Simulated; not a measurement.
# C₂H₆BBrS: reading failed and doubtful runs

3 inputs were typed for C₂H₆BBrS. Each is run as it stands; the log then has to tell whether the result can be used.

Method: the settings change from run to run; program: unnamed code, Gaussian basis.

## (1) The geometry

An earlier PBE0-D4 in a triple-zeta def2 set relaxation fixed the geometry.

SMILES `CCB(S)Br`, 11 atoms, charge 0, spin multiplicity 1.

Atoms are counted from 1 here; the program's logs count them from 0.

Bond lengths: C1–C2 1.527 Å, C1–H6 1.092 Å, C1–H7 1.091 Å, C1–H8 1.092 Å, C2–B3 1.563 Å, C2–H9 1.100 Å, C2–H10 1.095 Å, B3–S4 1.786 Å, B3–Br5 1.930 Å, S4–H11 1.345 Å. Angles: C2–C1–H6 111.0°, C2–C1–H7 111.2°, C2–C1–H8 111.2°, H6–C1–H7 108.0°, H6–C1–H8 107.8°, H7–C1–H8 107.5°, C1–C2–B3 116.1°, C1–C2–H9 109.1°, C1–C2–H10 110.3°, B3–C2–H9 105.4°, B3–C2–H10 110.0°, H9–C2–H10 105.4°, C2–B3–S4 125.3°, C2–B3–Br5 120.3°, S4–B3–Br5 114.3°, B3–S4–H11 96.8°.

## (2) Input 1

in.yaml

```yaml
crystal:
  periodic: [false, false, false]
  atoms:
    - {symbol: C, position_ang: [-0.661620, 1.285151, 0.348689]}
    - {symbol: C, position_ang: [0.071039, -0.040877, 0.536341]}
    - {symbol: B, position_ang: [0.666654, -0.685642, -0.756771]}
    - {symbol: S, position_ang: [0.657499, -2.429609, -1.139988]}
    - {symbol: Br, position_ang: [1.554439, 0.411295, -2.073041]}
    - {symbol: H, position_ang: [-1.005054, 1.681097, 1.306646]}
    - {symbol: H, position_ang: [-0.013553, 2.031970, -0.112703]}
    - {symbol: H, position_ang: [-1.535747, 1.166205, -0.295569]}
    - {symbol: H, position_ang: [0.928644, 0.113943, 1.208112]}
    - {symbol: H, position_ang: [-0.574064, -0.761218, 1.049932]}
    - {symbol: H, position_ang: [-0.022938, -2.829315, -0.050846]}
basis:
  gaussian: {orbitals: aug-cc-pVDZ}
magnetization: {spin_polarized: true, initial_magnetization: 1}
hamiltonian: {xc: {name: r2SCANh}, dispersion: d3bjatm}
```

Command:

```sh
$ dft run in.yaml --threads 4 --pin off --events-out ev --progress --plain --max-ram 10444MiB
```

Standard output:

```text
Error: a molecule whose nuclei and cores have a total charge of 74 cannot have a net charge of 0 together with 1 unpaired electrons
```

Wall time 0.05 s (4 threads of Arm Neoverse V1, shared host).

What is wrong: The program refused the input. The number of unpaired electrons doesn't fit the electron count. To mend it, make charge and initial_magnetization agree: an even electron count takes an even number of unpaired electrons.

## (3) Input 2

in.yaml

```yaml
crystal:
  periodic: [false, false, false]
  atoms:
    - {symbol: C, position_ang: [-0.661620, 1.285151, 0.348689]}
    - {symbol: C, position_ang: [0.071039, -0.040877, 0.536341]}
    - {symbol: B, position_ang: [0.666654, -0.685642, -0.756771]}
    - {symbol: S, position_ang: [0.657499, -2.429609, -1.139988]}
    - {symbol: Br, position_ang: [1.554439, 0.411295, -2.073041]}
    - {symbol: H, position_ang: [-1.005054, 1.681097, 1.306646]}
    - {symbol: H, position_ang: [-0.013553, 2.031970, -0.112703]}
    - {symbol: H, position_ang: [-1.535747, 1.166205, -0.295569]}
    - {symbol: H, position_ang: [0.928644, 0.113943, 1.208112]}
    - {symbol: H, position_ang: [-0.574064, -0.761218, 1.049932]}
    - {symbol: H, position_ang: [-0.022938, -2.829315, -0.050846]}
basis:
  gaussian: {orbitals: cc-pVTZ}
total_charge: 1
magnetization: {spin_polarized: true, initial_magnetization: 2}
hamiltonian: {xc: {name: r2SCAN0}}
output: {forces: true}
```

Launched as before.

Standard output:

```text
Error: a molecule whose nuclei and cores have a total charge of 74 cannot have a net charge of 1 together with 2 unpaired electrons
```

Run time: 0.05 s. Hardware: 4 threads of Arm Neoverse V1, shared host.

**Diagnosis.** The program refused the input. The number of unpaired electrons doesn't fit the electron count. Fix: make charge and initial_magnetization agree: an even electron count takes an even number of unpaired electrons.

## (4) Input 3

in.yaml

```yaml
crystal:
  periodic: [false, false, false]
  atoms:
    - {symbol: C, position_ang: [-0.661620, 1.285151, 0.348689]}
    - {symbol: C, position_ang: [0.071039, -0.040877, 0.536341]}
    - {symbol: B, position_ang: [0.666654, -0.685642, -0.756771]}
    - {symbol: S, position_ang: [0.657499, -2.429609, -1.139988]}
    - {symbol: Br, position_ang: [1.554439, 0.411295, -2.073041]}
    - {symbol: H, position_ang: [-1.005054, 1.681097, 1.306646]}
    - {symbol: H, position_ang: [-0.013553, 2.031970, -0.112703]}
    - {symbol: H, position_ang: [-1.535747, 1.166205, -0.295569]}
    - {symbol: H, position_ang: [0.928644, 0.113943, 1.208112]}
    - {symbol: H, position_ang: [-0.574064, -0.761218, 1.049932]}
    - {symbol: H, position_ang: [-0.022938, -2.829315, -0.050846]}
basis:
  gaussian: {orbitals: cc-pVDZ, nuclear_model: gaussian}
magnetization: {spin_polarized: true, initial_magnetization: 8}
hamiltonian: {xc: {name: PBEsol}, dispersion: d3bj}
accuracy: high
```

Same command.

Standard output:

```text
Functional definition: PBEsol
  name "PBEsol"
  cite "Perdew et al., Phys. Rev. Lett. 100, 136406 (2008) doi:10.1103/PhysRevLett.100.136406"
  cite "Perdew, Burke & Ernzerhof, Phys. Rev. Lett. 77, 3865 (1996) doi:10.1103/PhysRevLett.77.3865"
  parent pbesol
  exchange = pbesol_x
  correlation = pbesol_c
2751 factors; integrals over basis functions are off by at most 4.9e-9 eV
mean field evaluation 1: about -83574.4501 eV, gradient 7.1e1 eV
mean field evaluation 2: about -83212.2579 eV, gradient 2.0e2 eV
mean field evaluation 4: about -83564.1474 eV, gradient 6.8e1 eV
mean field evaluation 8: about -83605.8364 eV, gradient 1.3e1 eV
mean field evaluation 16: about -83607.5886 eV, gradient 1.8e-1 eV
mean field evaluation 32: about -83607.5888 eV, gradient 2.2e-6 eV
mean field evaluation 64: about -83607.3458 eV, gradient 2.6e0 eV
mean field evaluation 96: about -83606.3833 eV, gradient 3.2e0 eV
mean field evaluation 128: about -83607.3722 eV, gradient 7.2e-1 eV
mean field -83607.58882752 eV, -3072.5222181521 hartree, gradient 2.5e-8 eV, S^2 20.003668; 10 other end points of the search recorded, 0 dependent functions left out
reference -83607.58883148 eV, -3072.5222182978 hartree; 41, 33 occupied and 76, 84 virtual orbitals, 2751 factors
Total energy: -83607.71132271 eV, -3072.5267197676 hartree
```

Run time: 19 s. Hardware: 4 threads of Arm Neoverse V1, shared host; peak memory 0.53 GiB.

**Diagnosis.** The run converged, but a converged run isn't a right one. The spin is set far too high for this molecule. It asks for 8 unpaired electrons; the ground state has 0. Its energy belongs to an excited spin state, not the ground state. Cure: set initial_magnetization back to that of the ground state.

## (5) Summary

| input | level | ended | cause | time |
| --- | --- | --- | --- | --- |
| 1 | r2SCANh/aug-cc-pVDZ | refused | the number of unpaired electrons doesn't fit the electron count | 0.05 s |
| 2 | r2SCAN0/cc-pVTZ | refused | the number of unpaired electrons doesn't fit the electron count | 0.05 s |
| 3 | PBEsol/cc-pVDZ | converged | the spin is set far too high for this molecule | 19 s |

In words: 2 refused, 1 converged. A refusal costs next to no computing time. The dangerous case is the input that converges on a wrong geometry, charge, spin, basis or grid: often only a look at the input shows it.
